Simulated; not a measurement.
# Pt2C: one candidate of a structure search, part 3 of 3

Aim: relax a trial structure of Pt2C and see where it ends.

DFT PBE, scalar-relativistic, plane waves, PAW. The steps go on from the part before.

## 4. Final relaxation

The end of the coarse run is made exact in the group found at a tolerance of 0.06 Å and reduced to its primitive cell.

The input, input.yaml:

```yaml
crystal:
  lattice:
    - [-3.9401683171, 3.9401683171, 3.9401683171]
    - [3.9401683171, -3.9401683171, 3.9401683171]
    - [3.9401683171, 3.9401683171, -3.9401683171]
  atoms:
    - { symbol: Pt, position: [0.5, 0.75, 0.25] }
    - { symbol: Pt, position: [0.5, 0.25, 0.75] }
    - { symbol: Pt, position: [0.25, 0.75, 0.5] }
    - { symbol: Pt, position: [0.75, 0.25, 0.5] }
    - { symbol: Pt, position: [0.25, 0.5, 0.75] }
    - { symbol: Pt, position: [0.75, 0.5, 0.25] }
    - { symbol: C, position: [0.5, 0.0, 0.5] }
    - { symbol: C, position: [0.5, 0.5, 0.0] }
    - { symbol: C, position: [0.0, 0.5, 0.5] }
basis:
  ecutwfc: 420
kpoints:
  mp_grid: { grid: [8, 8, 8] }
hamiltonian:
  xc: pbe
scf:
  occupations: { method: gaussian, width: 0.1 }
output:
  forces: true
  stress: true
  eigenvalues: true
  write_density: true
  write_potential: true
  elf: true
  volumetric_format: npy
relax:
  adjacent_minimum: "off"
  f_tol: 0.01
  max_steps: 80
  cell: { stress_tol: 0.05 }
```

Started as:

```sh
$ dft run input.yaml --threads 1 --pin off --max-ram 2560MiB --backend cpu --events-out ev --progress --plain --runs-dir out
```

Log:

```text
Warning: RAYON_NUM_THREADS=1 ignored (pool sized by the plan → 1); use --threads N
Engine: dft, x86_64-unknown-linux-gnu
Pseudopotentials: kind: paw
Pseudopotential: Pt, paw, valence charge 18, recommended cutoff 420 eV (normal), Pt.paw
Pseudopotential: C, paw, valence charge 4, recommended cutoff 420 eV (normal), C.paw
Functional definition: PBE
  parameter kappa = 0.804
  parameter beta = 0.06672455060314922
  exchange = pbe_x(kappa = kappa, mu = beta*pi^2/3)
  correlation = pbe_c(beta = beta)
Crystal: 9 atoms, lattice volume = 244.683 Å³
Basis set: ecut = 420 eV, 4753 PW (Γ), exchange–correlation on 96×96×96 points (8 copies of the dense FFT grid, shifted against one another)
Bands: 72, of which v1, the nominal top of the filled ones, is band 60 counted from 1 (59 counted from 0)
Symmetry: 48 space group operations
Space group: Im-3m (ITA 229), of the structure as read, at distance tolerance 6.3e-5 Å
k-points: 29 of 512
Non-local potential: Pt, projectors of the file, l = 0: 3, l = 1: 2, l = 2: 2, l = 3: 1
Non-local potential: C, projectors of the file, l = 0: 2, l = 1: 2, l = 2: 1
PAW form: soft (Blöchl's): semilocal exchange-correlation on the pseudo side does not see the compensation charge
PAW one-centre angular grid: Pt, 590 points (default); XC on 64 Gauss nodes
PAW one-centre angular grid: C, 110 points (default); XC on 64 Gauss nodes
Initial density: superposition of atomic densities (neutral atoms: chi_scale 0, normalization atom), corrected by the library's trained network
Initial wavefunctions: pseudopotential atomic-orbital guess
Functional: x = pbe(κ = 0.804, μ = 0.2195149727645171), c = pbe(β = 0.06672455060314922)
SCF iter   1: F=—  HF=-75881.732598 eV  |F-HF|=—  |Δ(HF+E_count)|=         —  Δρ=7.17e-3  dr2=1.10e-1  ethr=1.77e-3  ⟨swp⟩=6.2  Hψ=7444  notcnv=0  defer=12
preconditioner: auto → LDOS  [metal: Δε(μ)=0.016 eV  Ē_g=7.311 eV  σ=0.100 eV  W_gap=0.09  n_scr=54 (ndim 8)  ℏωp=20.1 eV  f_vac=0.332  D(μ)=5.52/eV (n_scr^D=42)  β→1.0]
SCF iter   2: F=—  HF=-75881.762927 eV  |F-HF|=—  |Δ(HF+E_count)|=   3.03e-2  Δρ=3.40e-3  dr2=2.67e-2  ethr=9.15e-5  ⟨swp⟩=2.0  Hψ=3645  notcnv=0  defer=143
SCF iter   3: F=—  HF=-75881.758323 eV  |F-HF|=—  |Δ(HF+E_count)|=   4.60e-3  Δρ=8.96e-4  dr2=2.04e-3  ethr=2.23e-5  ⟨swp⟩=2.6  Hψ=3729  notcnv=0  defer=143
SCF iter   4: F=—  HF=-75881.757845 eV  |F-HF|=—  |Δ(HF+E_count)|=   4.78e-4  Δρ=1.30e-4  dr2=4.76e-5  ethr=1.70e-6  ⟨swp⟩=2.0  Hψ=2789  notcnv=0  defer=143
SCF iter   5: F=—  HF=-75881.757465 eV  |F-HF|=—  |Δ(HF+E_count)|=   3.80e-4  Δρ=2.34e-5  dr2=1.42e-6  ethr=3.97e-8  ⟨swp⟩=2.0  Hψ=2912  notcnv=0  defer=143
SCF iter   6: F=-75881.757465 eV  HF=-75881.757465 eV  |F-HF|=3.38e-9  |Δ(HF+E_count)|=   2.75e-7  Δρ=2.03e-6  dr2=1.00e-8  ethr=8.33e-11  ⟨swp⟩=16.6  Hψ=16440  notcnv=0
SCF 1 converged in 6 iterations: F = -75881.757465 eV  dr2 = 1.00e-8
relax step   1: F+E_penalty+E_count = -75881.75746534 eV  Δ(F+E_penalty+E_count) = +0.000e0 eV  max|allowed force component| = 2.030e-17 eV/Å  Δτ_max = 0.0000 Å  P = -0.182 GPa  Ω = 244.683 Å³  (6 SCF iters, dr2 threshold 1.00e-7 eV, accepted)
Crystal: 9 atoms, lattice volume = 244.218 Å³
Initial density: handed on by an earlier stage of this run
Initial wavefunctions: those handed on with the density
iter 1 solved again at ethr=2.67e-7 eV; its pass at ethr=3.10e-3 eV (dr2=3.21e-4 eV) is discarded
SCF iter   1: F=—  HF=-75881.758418 eV  |F-HF|=—  |Δ(HF+E_count)|=         —  Δρ=3.18e-4  dr2=3.40e-4  ethr=2.67e-7  ⟨swp⟩=2.0  Hψ=7882  notcnv=0
preconditioner: auto → LDOS  [metal: Δε(μ)=0.008 eV  Ē_g=7.298 eV  σ=0.100 eV  W_gap=0.05  n_scr=54 (ndim 8)  ℏωp=20.2 eV  f_vac=0.337  D(μ)=5.52/eV (n_scr^D=42)  β→1.0]
SCF iter   2: F=—  HF=-75881.758358 eV  |F-HF|=—  |Δ(HF+E_count)|=   6.04e-5  Δρ=1.10e-4  dr2=2.42e-5  ethr=2.67e-7  ⟨swp⟩=2.0  Hψ=3070  notcnv=0
SCF iter   3: F=—  HF=-75881.758014 eV  |F-HF|=—  |Δ(HF+E_count)|=   3.44e-4  Δρ=3.65e-5  dr2=3.36e-6  ethr=2.01e-8  ⟨swp⟩=2.2  Hψ=3307  notcnv=0
SCF iter   4: F=-75881.758013 eV  HF=-75881.758014 eV  |F-HF|=4.78e-8  |Δ(HF+E_count)|=   7.60e-7  Δρ=5.01e-6  dr2=6.77e-8  ethr=6.89e-11  ⟨swp⟩=8.2  Hψ=14827  notcnv=0
SCF 2 converged in 4 iterations: F = -75881.758013 eV  dr2 = 6.77e-8
relax step   2: F+E_penalty+E_count = -75881.75801349 eV  Δ(F+E_penalty+E_count) = -5.481e-4 eV  max|allowed force component| = 3.643e-17 eV/Å  Δτ_max = 0.0000 Å  P = +0.008 GPa  Ω = 244.218 Å³  energy of the carried Pulay correction = +2.957e-4 eV  (4 SCF iters, dr2 threshold 8.27e-8 eV, accepted)
Initial wavefunctions: pseudopotential atomic-orbital guess (no wavefunctions were taken with the density)
iter 1 solved again at ethr=2.42e-7 eV; its pass at ethr=3.10e-3 eV (dr2=2.91e-4 eV) is discarded
SCF iter   1: F=—  HF=-75881.758035 eV  |F-HF|=—  |Δ(HF+E_count)|=         —  Δρ=7.36e-6  dr2=6.61e-8  ethr=2.42e-7  ⟨swp⟩=3.6  Hψ=13108  notcnv=0
eigensolver tolerance schedule: the retry pair's looser diagonalisation over-reported the residual by 4396.83 of it (diagonalisation noise at 0.52 of the residual, at the tolerance the schedule requests for it); recorded, not acted on — ethr = c·dr2/N_el stays at c = 1.0e-1
preconditioner: auto → LDOS  [metal: Δε(μ)=0.009 eV  Ē_g=7.299 eV  σ=0.100 eV  W_gap=0.05  n_scr=54 (ndim 8)  ℏωp=20.2 eV  f_vac=0.337  D(μ)=5.52/eV (n_scr^D=42)  β→1.0]
SCF iter   2: F=—  HF=-75881.757681 eV  |F-HF|=—  |Δ(HF+E_count)|=   3.54e-4  Δρ=2.11e-6  dr2=1.26e-8  ethr=5.51e-11  ⟨swp⟩=3.3  Hψ=4750  notcnv=0
SCF iter   3: F=—  HF=-75881.757681 eV  |F-HF|=—  |Δ(HF+E_count)|=   2.10e-9  Δρ=7.05e-7  dr2=1.05e-9  ethr=1.05e-11  ⟨swp⟩=2.0  Hψ=3161  notcnv=0
SCF iter   4: F=-75881.757681 eV  HF=-75881.757681 eV  |F-HF|=7.28e-11  |Δ(HF+E_count)|=  1.89e-10  Δρ=9.36e-8  dr2=1.58e-11  ethr=1.00e-12  ⟨swp⟩=7.0  Hψ=11843  notcnv=0
SCF 3 converged in 4 iterations: F = -75881.757681 eV  dr2 = 1.58e-11
relax step   3: F+E_penalty+E_count = -75881.75768094 eV  Δ(F+E_penalty+E_count) = +3.325e-4 eV  max|allowed force component| = 2.727e-17 eV/Å  Δτ_max = 0.0000 Å  P = +0.007 GPa  Ω = 244.218 Å³  stress off target by 7.48e-3 GPa  SCF on the basis re-selected at this cell (its energy is not comparable with the rows above)  (4 SCF iters)
basis re-selected at this cell: Δ(F+E_penalty+E_count) = +3.325e-4 eV, ΔP = -0.001 GPa vs the last step (what re-selecting the basis moved, of the pressure what is left beyond the Pulay correction that the steps carried, after the strain that the cell walked since its last selection, with what the two solves' SCF thresholds leave and, on support functions, any second-order correction that the steps lacked; it is no measure of the basis error at this ecutwfc). This SCF's stress stands 7.48e-3 GPa from its target on what of the cell is left free (relax.cell.stress_tol is 5.00e-2 GPa) and its largest allowed force component is 2.73e-17 eV/Å (relax.f_tol is 1.00e-2 eV/Å): within both
WARN: The output density's exchange-correlation potential varies sharply where the density is thin. Do not read a vacuum level from v_tot or v_xc, or from such a field of the output density. On a cell that repeats whose density bears no net charge and no dipole along the vacuum's axis use v_es (v_loc + v_h of the components); under efield.dipole_correction with no amplitude use v_es + v_field, which holds any external_charges[].barrier, or the levels of the report's work_function block, which leave it out; under a non-zero efield.amplitude the vacuum is tilted and has no level; on a cell that repeats and bears such a dipole with no correction it is tilted too, and efield.dipole_correction with no amplitude gives each side of its ramp a level where efield: is served; in a cell that repeats whose density bears a net charge (total_charge, or a fill off its count) it is curved and has none; of a slab under crystal.periodic whose density bears no net charge use v_es, which has a level on each side, short of where the two are joined; of another it falls or rises all the way out and has none; of a slab beside external_charges read slab_vacuum_level instead, which it has where they leave it neutral. The grid or the basis barely resolves most such structure, and the values can differ between equally converged runs; as a rule a tighter scf.convergence.dr2_threshold does not remove it. Where the density itself ripples (under the LDA too) a higher basis.ecutwfc lessens it. The files hold the spikes' plane waves up to the density's cutoff. Files: v_tot_of_output_density and the like, and their columns of v_z.tsv (output.write_potential); v_xc_of_output_density and the like, and their columns of v_comp_z.tsv (output.write_potential_components). Measured: with its Gaussian average of σ = 0.25 Å subtracted twice, the exchange-correlation potential is over 0.1 eV at 365 of the grid points where the equally averaged density (valence and model cores) is under 1e-3 e/Å³, and 2.11 eV at the most among them, at an averaged density of 2.2e-4 e/Å³. The input density's (outcome.potential() and, of a run that writes arrays, v_tot and v_xc) is over 0.1 eV, so measured, at 365 points of its own thin density, 2.09 eV at the most. See output.write_potential in the manual, Limitations
SCF converged after 4 iterations
Free energy (F): -75881.757681 eV
Harris-Foulkes:  -75881.757681 eV  (|F-HF|=7.28e-11)
Internal energy: -75881.730092 eV  (E = F + TS)
E sigma→0 (E₀):  -75881.743887 eV
Entropy (-TS):   -0.027589 eV (-3.065 meV/atom)
Fermi energy:    6.349624 eV
--- Per-component energies (eV) ---
  E_band       = -2582.339396
  E_kinetic    = 4076.083135
  E_local      = -21708.246964  (includes V_loc(G=0)·N_el)
  E_nonlocal   = 1281.168397
  E_hartree    = 8750.064906
  E_xc         = -1703.895084
  E_vxc        = -1979.925328  (∫ρ·V_xc dr)
  E_paw        = -57021.005458  (= ΣΔE_a)
  E_vpaw       = -1751.549675  (= ΣTr[D̂ρ^β])
  E_aug_tail   = 0.001299  (compensation charges beyond the density's cutoff)
  E_ewald      = -9555.900323
  E_smearing   = -0.027589  (= −TS)
  E_closure    = -0.000000  (closes the sum)
  Σ components = -75881.757681   (vs F -75881.757681, Δ=0.00e0)
--- Forces (eV/Å), atoms counted from 1 ---
  atom   1  Pt    -0.00000000    -0.00000000    -0.00000000
  atom   2  Pt     0.00000000     0.00000000    -0.00000000
  atom   3  Pt    -0.00000000     0.00000000     0.00000000
  atom   4  Pt     0.00000000    -0.00000000     0.00000000
  atom   5  Pt    -0.00000000     0.00000000    -0.00000000
  atom   6  Pt     0.00000000     0.00000000    -0.00000000
  atom   7  C      0.00000000    -0.00000000    -0.00000000
  atom   8  C      0.00000000     0.00000000     0.00000000
  atom   9  C      0.00000000     0.00000000    -0.00000000
  max |Σ_I F_I| component: 2.66e-17 eV/Å
--- Stress (GPa, compression-positive) ---
        0.007482       0.000000       0.000000
       -0.000000       0.007482       0.000000
        0.000000       0.000000       0.007482
  P = ⅓ Tr σ = 0.0075 GPa (0.075 kbar)
--- Band table (eV; the first three rows and the last of 29) ---
  k-point 0: bands = ["-91.8356", "-91.8246", "-91.8246", "-91.8246", "-91.8190", "-91.8190", "-46.7561", "-46.7561", "-46.6869", "-46.6869", "-46.6869", "-46.5279", "-45.8249", "-45.8249", "-45.8249", "-45.7644", "-45.7644", "-45.7644", "-45.7496", "-45.7496", "-45.7496", "-45.6953", "-45.6953", "-45.6953", "-7.3707", "-4.9062", "-4.9062", "-1.7209", "-1.7209", "-1.7209", "0.8002", "0.8002", "0.8002", "2.0281", "2.0281", "2.0281", "2.3359", "3.3843", "3.3843", "3.5054", "3.5054", "3.5054", "3.9029", "3.9029", "3.9956", "3.9956", "3.9956", "4.3282", "4.3282", "4.3282", "4.5998", "4.5998", "4.5998", "4.9387", "4.9387", "4.9387", "5.2515", "5.2515", "5.7707", "5.9184", "6.6577", "6.6577", "6.6577", "9.3074", "9.3074", "9.3074", "10.0743", "10.0743", "10.0743", "12.1481", "12.2958", "12.2958"]
  k-point 1: bands = ["-91.8353", "-91.8253", "-91.8246", "-91.8246", "-91.8190", "-91.8185", "-46.7631", "-46.7565", "-46.6869", "-46.6864", "-46.6758", "-46.5321", "-45.8258", "-45.8252", "-45.8242", "-45.7640", "-45.7637", "-45.7628", "-45.7513", "-45.7503", "-45.7501", "-45.6960", "-45.6950", "-45.6944", "-7.3168", "-5.0768", "-4.9438", "-1.7243", "-1.5783", "-1.4961", "0.7665", "0.7955", "0.8245", "2.0046", "2.0226", "2.0575", "2.3802", "3.3585", "3.3690", "3.4745", "3.4802", "3.4872", "3.7286", "3.8010", "3.8097", "3.9474", "3.9834", "4.2825", "4.3219", "4.3551", "4.3978", "4.4281", "4.5057", "4.9682", "5.0682", "5.2447", "5.3487", "5.6291", "5.7600", "5.8963", "6.5794", "6.6323", "6.6795", "9.0133", "9.0299", "9.3169", "10.2587", "10.2610", "10.3770", "12.1087", "12.3617", "12.3996"]
  k-point 2: bands = ["-91.8345", "-91.8270", "-91.8246", "-91.8246", "-91.8190", "-91.8177", "-46.7757", "-46.7575", "-46.6869", "-46.6853", "-46.6515", "-46.5439", "-45.8280", "-45.8259", "-45.8224", "-45.7626", "-45.7618", "-45.7588", "-45.7551", "-45.7522", "-45.7514", "-45.6978", "-45.6944", "-45.6923", "-7.1602", "-5.4692", "-5.0279", "-1.7324", "-1.1924", "-0.9497", "0.6848", "0.7616", "0.8896", "1.9404", "1.9408", "2.1346", "2.5045", "2.9003", "3.2974", "3.3267", "3.3913", "3.4624", "3.5415", "3.5700", "3.6607", "3.8577", "3.9622", "4.1245", "4.1285", "4.3533", "4.3667", "4.4783", "4.6021", "5.0419", "5.2153", "5.3769", "5.7336", "5.7760", "5.8138", "6.0786", "6.3961", "6.6426", "6.7537", "8.4715", "8.6126", "9.3322", "10.4834", "10.7574", "10.7752", "12.1904", "12.4820", "12.7395"]
  k-point 28: bands = ["-91.8301", "-91.8301", "-91.8246", "-91.8246", "-91.8246", "-91.8135", "-46.8309", "-46.6868", "-46.6868", "-46.6868", "-46.6047", "-46.6047", "-45.8248", "-45.8248", "-45.8248", "-45.7718", "-45.7718", "-45.7718", "-45.7424", "-45.7424", "-45.7424", "-45.6953", "-45.6953", "-45.6953", "-6.6457", "-6.6457", "-3.7680", "-1.8156", "-1.8156", "-1.8156", "1.7926", "1.7926", "1.7926", "2.0533", "2.0533", "2.0533", "2.1107", "2.1107", "2.1107", "3.0653", "3.1701", "3.1984", "3.1984", "3.8685", "3.8685", "3.8685", "4.0281", "4.0281", "4.0281", "4.4629", "4.4629", "4.4629", "4.6323", "5.1433", "5.1433", "5.5801", "5.5801", "5.5803", "5.5803", "5.5803", "7.1992", "7.1992", "7.1992", "9.2065", "9.2065", "9.2065", "10.5973", "10.5973", "10.5973", "11.8507", "12.5313", "12.5313"]
--- Relaxed structure (2 steps of the walk, 2 accepted, 1 SCFs on fresh bases) ---
  F+E_penalty+E_count = -75881.75768094 eV   max|allowed force component| = 2.727e-17 eV/Å   (the final SCF, on the basis selected at the relaxed cell)
  cell:  # Å, volume = 244.2181 Å³
    - [-3.9376694658699387, 3.9376694658699387, 3.9376694658699387]
    - [3.9376694658699387, -3.9376694658699387, 3.9376694658699387]
    - [3.9376694658699387, 3.9376694658699387, -3.9376694658699387]
  atoms:
    - { symbol: Pt, position: [0.5000000000000001, 0.7500000000000002, 0.25000000000000006] }
    - { symbol: Pt, position: [0.5, 0.25000000000000006, 0.75] }
    - { symbol: Pt, position: [0.24999999999999997, 0.7500000000000001, 0.5000000000000001] }
    - { symbol: Pt, position: [0.7500000000000001, 0.24999999999999997, 0.5000000000000001] }
    - { symbol: Pt, position: [0.25000000000000006, 0.5, 0.75] }
    - { symbol: Pt, position: [0.7500000000000002, 0.5000000000000001, 0.25000000000000006] }
    - { symbol: C, position: [0.5, 7.180352313561942e-36, 0.5] }
    - { symbol: C, position: [0.5, 0.5, 1.998309510687475e-36] }
    - { symbol: C, position: [-4.7096102578298624e-36, 0.5, 0.5] }
```

It took 2.5 min on 1 thread of Intel Xeon at 2.50GHz (Skylake/Cascade Lake), shared host; peak memory 0.72 GiB.

Relaxation path:

| step | energy from step 1 (eV/cell) | largest force component (eV/Å) | pressure (GPa) | volume (Å³) |
| --- | --- | --- | --- | --- |
| 1 | 0.0000 | 0.0000 | -0.18 | 244.68 |
| 2 | -0.0005 | 0.0000 | 0.01 | 244.22 |
| 3 | -0.0002 | 0.0000 | 0.01 | 244.22 |

Step 1 is the start. Step 3 repeats the geometry before it on a plane-wave basis chosen anew for that cell, so its energy need not be comparable with the rows above.

Lengths and angles in the start's conventional setting:

|  | before | after | change |
| --- | --- | --- | --- |
| a (Å) | 7.880 | 7.875 | -0.1 % |
| b (Å) | 7.880 | 7.875 | -0.1 % |
| c (Å) | 7.880 | 7.875 | -0.1 % |
| volume (Å³/atom) | 27.19 | 27.14 | -0.2 % |
| shortest distance (Å) | 1.970 | 1.969 | -0.1 % |
| space group (0.01 Å) | Im-3m | Im-3m | same |

Forces and stress were held to the start's 48 operations: a distortion of lower symmetry was not tested.

The maps below are laid out on this run's own conventional cell (a, b, c = 7.875, 7.875, 7.875 Å).

Density in a lattice plane of the grid's cell (edges 7.88 and 7.88 Å, at 0.000 of the third edge), which holds Pt and C.

Ten even steps from '0' (0.00 e/Å³) to '9' (11.70 e/Å³):
```
000000000001110000000000
000000000000000000000000
000000000001110000000000
000000000025752000000000
000000000038983000000000
000000000025752000000000
000000000001110000000000
000001210000000001210000
110025752001110025752001
111038983011111038983011
110025752001110025752001
000001210000000001210000
000000000001110000000000
000000000025752000000000
000000000038983000000000
000000000025752000000000
000000000001110000000000
000000000000000000000000
000000000001110000000000
000000000001110000000000
```
Columns run along the first of these edges and rows up along the second, over one cell in 24 and 20 even steps from the bottom left corner. Atoms in the plane (fractional): Pt at (0.25, 0.50), Pt at (0.75, 0.50), Pt at (0.50, 0.25), Pt at (0.50, 0.75), C at (0.50, 0.50), C at (0.00, 0.50), C at (0.50, 0.00).

ELF in the same plane.

Ten even steps from '0' (0.00) to '9' (0.73):
```
000000013799899731000000
000000012467876421000000
000000012334543321000000
000000123478987432100000
000001124589998542110000
111122233468986433222111
543334443334543334443334
887446763357875336764478
489468986399899368986498
069479997496069479997496
489468986399899368986498
887446763357875336764478
543334443334543334443334
111122233468986433222111
000001124589998542110000
000000123478987432100000
000000012334543321000000
000000012467876421000000
000000013799899731000000
000000013783038731000000
```
Columns run along the first of these edges and rows up along the second, over one cell in 24 and 20 even steps from the bottom left corner. Atoms in the plane (fractional): Pt at (0.25, 0.50), Pt at (0.75, 0.50), Pt at (0.50, 0.25), Pt at (0.50, 0.75), C at (0.50, 0.50), C at (0.00, 0.50), C at (0.50, 0.00).

Both are smooth fields of the valence electrons: close to the nuclei they are not physical.

Maxima of ELF outside the ion cores: 0.77 in the shell around C, 0.6 Å from C.

## 5. Summary of results

This closing draws on all 3 parts. Changes of volume or cell count from the first structure of part 1.

```
                              quantity                                                                      value
symmetry at the end (tolerance 0.05 Å)                                                space group Im-3m (No. 229)
                     conventional cell  a = 7.875 Å, b = 7.875 Å, c = 7.875 Å, α = 90.00°, β = 90.00°, γ = 90.00°
                                volume                                                              27.14 Å³/atom
              energy over the elements                                                              +1.02 eV/atom
                       gap on the mesh                                                               none (metal)
```

The space group Im-3m (No. 229) is kept, and the volume per atom shrinks by 17.7 % from the first guess. The formation energy is positive, so the separate elements lie lower. No finished test with a distortion of lower symmetry is shown, so the end may be a saddle point. The runs treat Pt without spin-orbit coupling.
